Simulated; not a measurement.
# AlGaHO (doublet): PBE, r2SCAN, PBE0, B3LYP, r2SCAN0 over vertical spin and charge gaps and displaced geometries, cc-pVDZ, part 2 of 3

Gaussian basis; cc-pVDZ, all electrons in the functionals. Earlier steps stand in the parts before.

## 12. r2SCAN, displaced geometry v1

in.yaml

```yaml
crystal:
  periodic: [false, false, false]
  atoms:
    - {symbol: Al, position_ang: [0.002337, -0.001845, -3.104879]}
    - {symbol: Ga, position_ang: [0.001504, -0.017987, -0.433032]}
    - {symbol: O, position_ang: [0.049468, 0.041323, 1.278255]}
    - {symbol: H, position_ang: [-0.053309, -0.021491, 2.259657]}
basis:
  gaussian: {orbitals: cc-pVDZ}
magnetization: {spin_polarized: true, initial_magnetization: 1}
hamiltonian: {xc: {name: r2SCAN}}
output: {forces: true}
```

Run with:

```sh
$ dft run in.yaml --threads 1 --pin off --events-out ev --progress --plain --max-ram 2393MiB
```

Standard output:

```text
Functional definition: r2SCAN
  name "r2SCAN"
  cite "Furness, Kaplan, Ning, Perdew & Sun, J. Phys. Chem. Lett. 11, 8208 (2020) doi:10.1021/acs.jpclett.0c02405"
  cite "Furness, Kaplan, Ning, Perdew & Sun, J. Phys. Chem. Lett. 11, 9248 (2020) doi:10.1021/acs.jpclett.0c03077"
  parent r2scan
  parameter k0 = 0.174
  parameter k1 = 0.065
  parameter a1 = 4.9479
  exchange = r2scan_x(k0 = k0, k1 = k1, a1 = a1)
  correlation = r2scan_c
824 factors; their error is unknown
mean field evaluation 1: about -61028.4806 eV, gradient 4.0e1 eV
mean field evaluation 2: about -60882.8294 eV, gradient 1.3e2 eV
mean field evaluation 4: about -61032.1609 eV, gradient 1.4e1 eV
mean field evaluation 8: about -61034.4180 eV, gradient 6.4e-2 eV
mean field evaluation 16: about -61034.3809 eV, gradient 5.4e-3 eV
mean field evaluation 32: about -61034.3812 eV, gradient 8.9e-4 eV
mean field evaluation 64: about -61034.3812 eV, gradient 9.3e-3 eV
mean field -61034.38122642 eV, -2242.9721394816 hartree, gradient 1.0e-9 eV, S^2 0.758773; 5 other end points of the search recorded, 0 dependent functions left out
the calculation of the forces begins
reference -61034.38124107 eV, -2242.9721400198 hartree; 27, 26 occupied and 37, 38 virtual orbitals, 824 factors
Total energy: -61034.38124107 eV, -2242.9721400198 hartree
Atom 0 at     0.002337    -0.001845    -3.104879 Å, force    -0.002351    -0.001368    -0.004370 eV/Å
Atom 1 at     0.001504    -0.017987    -0.433032 Å, force    -0.080759    -0.080653    -1.468172 eV/Å
Atom 2 at     0.049468     0.041323     1.278255 Å, force     0.010900     0.047214     2.919854 eV/Å
Atom 3 at    -0.053309    -0.021491     2.259657 Å, force     0.072211     0.034808    -1.447311 eV/Å
Dipole moment:    -0.043983    -0.032694     0.422456 e Å
```

Run time: 73 s. Hardware: 1 thread of Arm Neoverse V2, shared host.

From the report: ⟨S²⟩ of the determinant 0.759 (pure doublet: 0.75).

From charge 0, doublet: +0.046 eV.

## 13. r2SCAN, displaced geometry v2

in.yaml

```yaml
crystal:
  periodic: [false, false, false]
  atoms:
    - {symbol: Al, position_ang: [0.064568, 0.023749, -3.136259]}
    - {symbol: Ga, position_ang: [-0.100306, 0.032123, -0.441665]}
    - {symbol: O, position_ang: [-0.023685, -0.000301, 1.304055]}
    - {symbol: H, position_ang: [0.059423, -0.055571, 2.273869]}
basis:
  gaussian: {orbitals: cc-pVDZ}
magnetization: {spin_polarized: true, initial_magnetization: 1}
hamiltonian: {xc: {name: r2SCAN}}
```

Launched as before.

Standard output, cut to the lines that bear on the results:

```text
Functional definition: r2SCAN
  name "r2SCAN"
  cite "Furness, Kaplan, Ning, Perdew & Sun, J. Phys. Chem. Lett. 11, 8208 (2020) doi:10.1021/acs.jpclett.0c02405"
  cite "Furness, Kaplan, Ning, Perdew & Sun, J. Phys. Chem. Lett. 11, 9248 (2020) doi:10.1021/acs.jpclett.0c03077"
  parent r2scan
[...]
824 factors; their error is unknown
[...]
mean field -61034.42048346 eV, -2242.9735821509 hartree, gradient 8.6e-6 eV, S^2 0.758728; 5 other end points of the search recorded, 0 dependent functions left out
reference -61034.42049812 eV, -2242.9735826899 hartree; 27, 26 occupied and 37, 38 virtual orbitals, 824 factors
Total energy: -61034.42049812 eV, -2242.9735826899 hartree
```

Wall time 93 s (1 thread of Arm Neoverse V2, shared host).

From the report: ⟨S²⟩ of the determinant 0.759 (pure doublet: 0.75).

From charge 0, doublet: +0.007 eV.

## 14. PBE0, charge 0, doublet

in.yaml

```yaml
crystal:
  periodic: [false, false, false]
  atoms:
    - {symbol: Al, position_ang: [0.000000, 0.000000, -3.127100]}
    - {symbol: Ga, position_ang: [0.000000, 0.000000, -0.444100]}
    - {symbol: O, position_ang: [0.000000, 0.000000, 1.309800]}
    - {symbol: H, position_ang: [0.000000, 0.000000, 2.261400]}
basis:
  gaussian: {orbitals: cc-pVDZ}
magnetization: {spin_polarized: true, initial_magnetization: 1}
hamiltonian: {xc: {name: PBE0}}
output: {forces: true, orbitals: {seedname: orbitals}}
```

Same command.

Standard output:

```text
Functional definition: PBE0
  name "PBE0"
  cite "Adamo & Barone, J. Chem. Phys. 110, 6158 (1999) doi:10.1063/1.478522"
  cite "Perdew, Burke & Ernzerhof, Phys. Rev. Lett. 77, 3865 (1996) doi:10.1103/PhysRevLett.77.3865"
  parent pbe
  parameter a = 0.25
  parameter kappa = 0.804
  parameter beta = 0.06672455060314922
  exchange = (1 - a)*pbe_x(kappa = kappa, mu = beta*pi^2/3) + a*exact_x
  correlation = pbe_c(beta = beta)
677 factors; integrals over basis functions are off by at most 1.4e-3 eV
mean field evaluation 1: about -61018.9601 eV, gradient 3.8e1 eV
mean field evaluation 2: about -60906.9289 eV, gradient 1.3e2 eV
mean field evaluation 4: about -61024.0820 eV, gradient 5.4e0 eV
mean field evaluation 8: about -61024.4652 eV, gradient 5.4e-1 eV
mean field evaluation 16: about -61024.4684 eV, gradient 4.4e-4 eV
mean field evaluation 32: about -61023.3570 eV, gradient 3.9e0 eV
mean field -61024.46839377 eV, -2242.6078496007 hartree, gradient 6.7e-5 eV, S^2 0.755712; 2 other end points of the search recorded, 0 dependent functions left out
the calculation of the forces begins
reference -61024.46841971 eV, -2242.6078505540 hartree; 27, 26 occupied and 37, 38 virtual orbitals, 677 factors
Total energy: -61024.46841971 eV, -2242.6078505540 hartree
Atom 0 at     0.000000     0.000000    -3.127100 Å, force    -0.000000    -0.000000    -0.070494 eV/Å
Atom 1 at     0.000000     0.000000    -0.444100 Å, force     0.000000     0.000000    -0.176643 eV/Å
Atom 2 at     0.000000     0.000000     1.309800 Å, force    -0.000000    -0.000000     0.025976 eV/Å
Atom 3 at     0.000000     0.000000     2.261400 Å, force    -0.000000    -0.000000     0.221161 eV/Å
Dipole moment:     0.000000     0.000000     0.327304 e Å
```

It took 5.5 s on 1 thread of Arm Neoverse V2, shared host.

From the report: ⟨S²⟩ of the determinant 0.756 (pure doublet: 0.75).

The fields below are evaluated on a grid from the run's orbitals.

Frontier orbitals at PBE0/cc-pVDZ (alpha spin), with the share of their density that lies nearest to each atom:

```tsv
orbital	energy (eV)	lies on
HOMO-1	-6.69	Al1 60 %; Ga2 34 %
HOMO	-4.15	Al1 67 %; Ga2 29 %
LUMO	-2.48	Al1 62 %; Ga2 34 %
```

ELF in a plane through or near 4 of the atoms.

Ten even steps from ' ' (0.00) to '@' (0.98):
```
      ::==++++++--::........                            
    ..==**######++--::----::                            
    --**%%@@@@%%**==--++**==..                          
  ..++%%@@@@@@@@##==++####==..    ..                    
  ::**%%@@@@@@@@##++**##**==....::::                    
  --##@@@@@@@@@@%%**##**==::..::++==::                  
  ==%%@@@@##==++##**##++::....==##**==--::..            
..++@@@@%%..    --****--::::..++%%%%**##**==            
..**@@@@==--##==..**++::****..++%%##%%@@%%**..          
..**@@@@::**####..++++--**##::++==::@@@@%%##::          
..**@@@@::****##..++++--****::++==..@@@@%%##::          
..**@@@@==--##++..**++::****..++%%##%%@@%%**..          
..++@@@@%%::....--****--::::..++%%%%******==            
  ==%%@@@@##++++##**##==::....==##**==--::..            
  --##@@@@@@@@@@%%**##**==::..::++==::                  
  ::**%%@@@@@@@@##++**####==....::::                    
  ..++%%@@@@@@@@##==++####==..  ....                    
    --**%%@@@@%%**==--++**==..                          
    ..==**######++--::----::                            
      ::==++++++--::........                            
```
The map spans 11.5 Å across and 5.2 Å up, centred on the molecule. Atoms in the plane (x, y in Å): Al1 (-3.1, 0.0), Ga2 (-0.4, 0.0), O3 (1.3, 0.0), H4 (2.3, 0.0).

On the surface of density 0.002 e/bohr³ the electrostatic potential runs from -0.64 V near O3 to 2.10 V near H4.

The spin density lies nearest to Al1 68 %; Ga2 29 %.

## 15. PBE0, charge 0, quartet

in.yaml: that of step 14 with these lines changed.

```diff
@@ -9,4 +9,4 @@
   gaussian: {orbitals: cc-pVDZ}
-magnetization: {spin_polarized: true, initial_magnetization: 1}
+magnetization: {spin_polarized: true, initial_magnetization: 3}
 hamiltonian: {xc: {name: PBE0}}
-output: {forces: true, orbitals: {seedname: orbitals}}
+output: {orbitals: {seedname: orbitals}}
```

Launched as before.

Standard output, cut to the lines that bear on the results:

```text
Functional definition: PBE0
  name "PBE0"
  cite "Adamo & Barone, J. Chem. Phys. 110, 6158 (1999) doi:10.1063/1.478522"
  cite "Perdew, Burke & Ernzerhof, Phys. Rev. Lett. 77, 3865 (1996) doi:10.1103/PhysRevLett.77.3865"
  parent pbe
[...]
677 factors; integrals over basis functions are off by at most 1.4e-3 eV
[...]
mean field -61022.63026191 eV, -2242.5402995007 hartree, gradient 2.8e-5 eV, S^2 3.753332; 0 other end points of the search recorded, 0 dependent functions left out
reference -61022.63028868 eV, -2242.5403004846 hartree; 28, 25 occupied and 36, 39 virtual orbitals, 677 factors
Total energy: -61022.63028868 eV, -2242.5403004846 hartree
```

Wall time 3.6 s (1 thread of Arm Neoverse V2, shared host).

From the report: ⟨S²⟩ of the determinant 3.753 (pure quartet: 3.75).

From charge 0, doublet: +1.838 eV.

## 16. PBE0, charge 1, singlet

in.yaml: that of step 15 with these lines changed.

```diff
@@ -9,4 +9,4 @@
   gaussian: {orbitals: cc-pVDZ}
-magnetization: {spin_polarized: true, initial_magnetization: 3}
+total_charge: 1
 hamiltonian: {xc: {name: PBE0}}
-output: {orbitals: {seedname: orbitals}}
+output: {forces: true, orbitals: {seedname: orbitals}}
```

Same command.

Standard output, cut to the lines that bear on the results:

```text
Functional definition: PBE0
  name "PBE0"
  cite "Adamo & Barone, J. Chem. Phys. 110, 6158 (1999) doi:10.1063/1.478522"
  cite "Perdew, Burke & Ernzerhof, Phys. Rev. Lett. 77, 3865 (1996) doi:10.1103/PhysRevLett.77.3865"
  parent pbe
[...]
677 factors; integrals over basis functions are off by at most 1.4e-3 eV
[...]
Total energy: -61018.50133958 eV, -2242.3885644039 hartree
Atom 0 at     0.000000     0.000000    -3.127100 Å, force    -0.000000    -0.000000    -1.116978 eV/Å
Atom 1 at     0.000000     0.000000    -0.444100 Å, force     0.000000     0.000000     2.261544 eV/Å
Atom 2 at     0.000000     0.000000     1.309800 Å, force    -0.000000    -0.000000    -1.619736 eV/Å
Atom 3 at     0.000000     0.000000     2.261400 Å, force    -0.000000     0.000000     0.475170 eV/Å
Dipole moment:     0.000000     0.000000    -0.964922 e Å
```

Wall time 2.2 s (1 thread of Arm Neoverse V2, shared host).

From charge 0, doublet: +5.967 eV.

## 17. PBE0, charge 1, triplet

in.yaml: that of step 16 with these lines changed.

```diff
@@ -10,2 +10,3 @@
 total_charge: 1
+magnetization: {spin_polarized: true, initial_magnetization: 2}
 hamiltonian: {xc: {name: PBE0}}
```

Launched as before.

Standard output:

```text
Functional definition: PBE0
  name "PBE0"
  cite "Adamo & Barone, J. Chem. Phys. 110, 6158 (1999) doi:10.1063/1.478522"
  cite "Perdew, Burke & Ernzerhof, Phys. Rev. Lett. 77, 3865 (1996) doi:10.1103/PhysRevLett.77.3865"
  parent pbe
  parameter a = 0.25
  parameter kappa = 0.804
  parameter beta = 0.06672455060314922
  exchange = (1 - a)*pbe_x(kappa = kappa, mu = beta*pi^2/3) + a*exact_x
  correlation = pbe_c(beta = beta)
677 factors; integrals over basis functions are off by at most 1.4e-3 eV
mean field evaluation 1: about -60994.5468 eV, gradient 6.9e1 eV
mean field evaluation 2: about -60678.3994 eV, gradient 1.5e2 eV
mean field evaluation 4: about -60989.0712 eV, gradient 5.5e1 eV
mean field evaluation 8: about -61016.1923 eV, gradient 8.0e-1 eV
mean field evaluation 16: about -61016.2510 eV, gradient 4.5e-3 eV
mean field evaluation 32: about -61016.2510 eV, gradient 8.7e-5 eV
mean field -61016.25101222 eV, -2242.3058663986 hartree, gradient 8.7e-5 eV, S^2 2.005514; 1 other end points of the search recorded, 0 dependent functions left out
the calculation of the forces begins
reference -61016.25104178 eV, -2242.3058674851 hartree; 27, 25 occupied and 37, 39 virtual orbitals, 677 factors
Total energy: -61016.25104178 eV, -2242.3058674851 hartree
Atom 0 at     0.000000     0.000000    -3.127100 Å, force    -0.000000     0.000000     1.080635 eV/Å
Atom 1 at     0.000000     0.000000    -0.444100 Å, force     0.000000    -0.000000     0.775201 eV/Å
Atom 2 at     0.000000     0.000000     1.309800 Å, force    -0.000000     0.000000    -2.318926 eV/Å
Atom 3 at     0.000000     0.000000     2.261400 Å, force     0.000000    -0.000000     0.463090 eV/Å
Dipole moment:     0.000000     0.000000    -0.912813 e Å
```

Wall time 5.5 s (1 thread of Arm Neoverse V2, shared host).

From the report: ⟨S²⟩ of the determinant 2.006 (pure triplet: 2.00).

From charge 0, doublet: +8.217 eV.

## 18. PBE0, displaced geometry v1

in.yaml

```yaml
crystal:
  periodic: [false, false, false]
  atoms:
    - {symbol: Al, position_ang: [0.002337, -0.001845, -3.104879]}
    - {symbol: Ga, position_ang: [0.001504, -0.017987, -0.433032]}
    - {symbol: O, position_ang: [0.049468, 0.041323, 1.278255]}
    - {symbol: H, position_ang: [-0.053309, -0.021491, 2.259657]}
basis:
  gaussian: {orbitals: cc-pVDZ}
magnetization: {spin_polarized: true, initial_magnetization: 1}
hamiltonian: {xc: {name: PBE0}}
output: {forces: true, orbitals: {seedname: orbitals}}
```

Launched as before.

Standard output:

```text
Functional definition: PBE0
  name "PBE0"
  cite "Adamo & Barone, J. Chem. Phys. 110, 6158 (1999) doi:10.1063/1.478522"
  cite "Perdew, Burke & Ernzerhof, Phys. Rev. Lett. 77, 3865 (1996) doi:10.1103/PhysRevLett.77.3865"
  parent pbe
  parameter a = 0.25
  parameter kappa = 0.804
  parameter beta = 0.06672455060314922
  exchange = (1 - a)*pbe_x(kappa = kappa, mu = beta*pi^2/3) + a*exact_x
  correlation = pbe_c(beta = beta)
677 factors; integrals over basis functions are off by at most 1.3e-3 eV
mean field evaluation 1: about -61019.1053 eV, gradient 3.7e1 eV
mean field evaluation 2: about -60927.5770 eV, gradient 1.3e2 eV
mean field evaluation 4: about -61024.1613 eV, gradient 4.3e0 eV
mean field evaluation 8: about -61024.4120 eV, gradient 7.7e-2 eV
mean field evaluation 16: about -61024.4122 eV, gradient 1.6e-3 eV
mean field evaluation 32: about -61024.4123 eV, gradient 6.4e-6 eV
mean field evaluation 64: about -61024.4088 eV, gradient 6.8e-4 eV
mean field -61024.41230049 eV, -2242.6057882108 hartree, gradient 9.0e-10 eV, S^2 0.755707; 5 other end points of the search recorded, 0 dependent functions left out
the calculation of the forces begins
reference -61024.41232646 eV, -2242.6057891652 hartree; 27, 26 occupied and 37, 38 virtual orbitals, 677 factors
Total energy: -61024.41232646 eV, -2242.6057891652 hartree
Atom 0 at     0.002337    -0.001845    -3.104879 Å, force    -0.002870    -0.002270    -0.088589 eV/Å
Atom 1 at     0.001504    -0.017987    -0.433032 Å, force    -0.080155    -0.079063    -1.437272 eV/Å
Atom 2 at     0.049468     0.041323     1.278255 Å, force    -0.009810     0.034118     3.157981 eV/Å
Atom 3 at    -0.053309    -0.021491     2.259657 Å, force     0.092835     0.047216    -1.632120 eV/Å
Dipole moment:    -0.046040    -0.034856     0.413635 e Å
```

It took 20 s on 1 thread of Arm Neoverse V2, shared host.

From the report: ⟨S²⟩ of the determinant 0.756 (pure doublet: 0.75).

From charge 0, doublet: +0.056 eV.

[end of part 2 of 3]
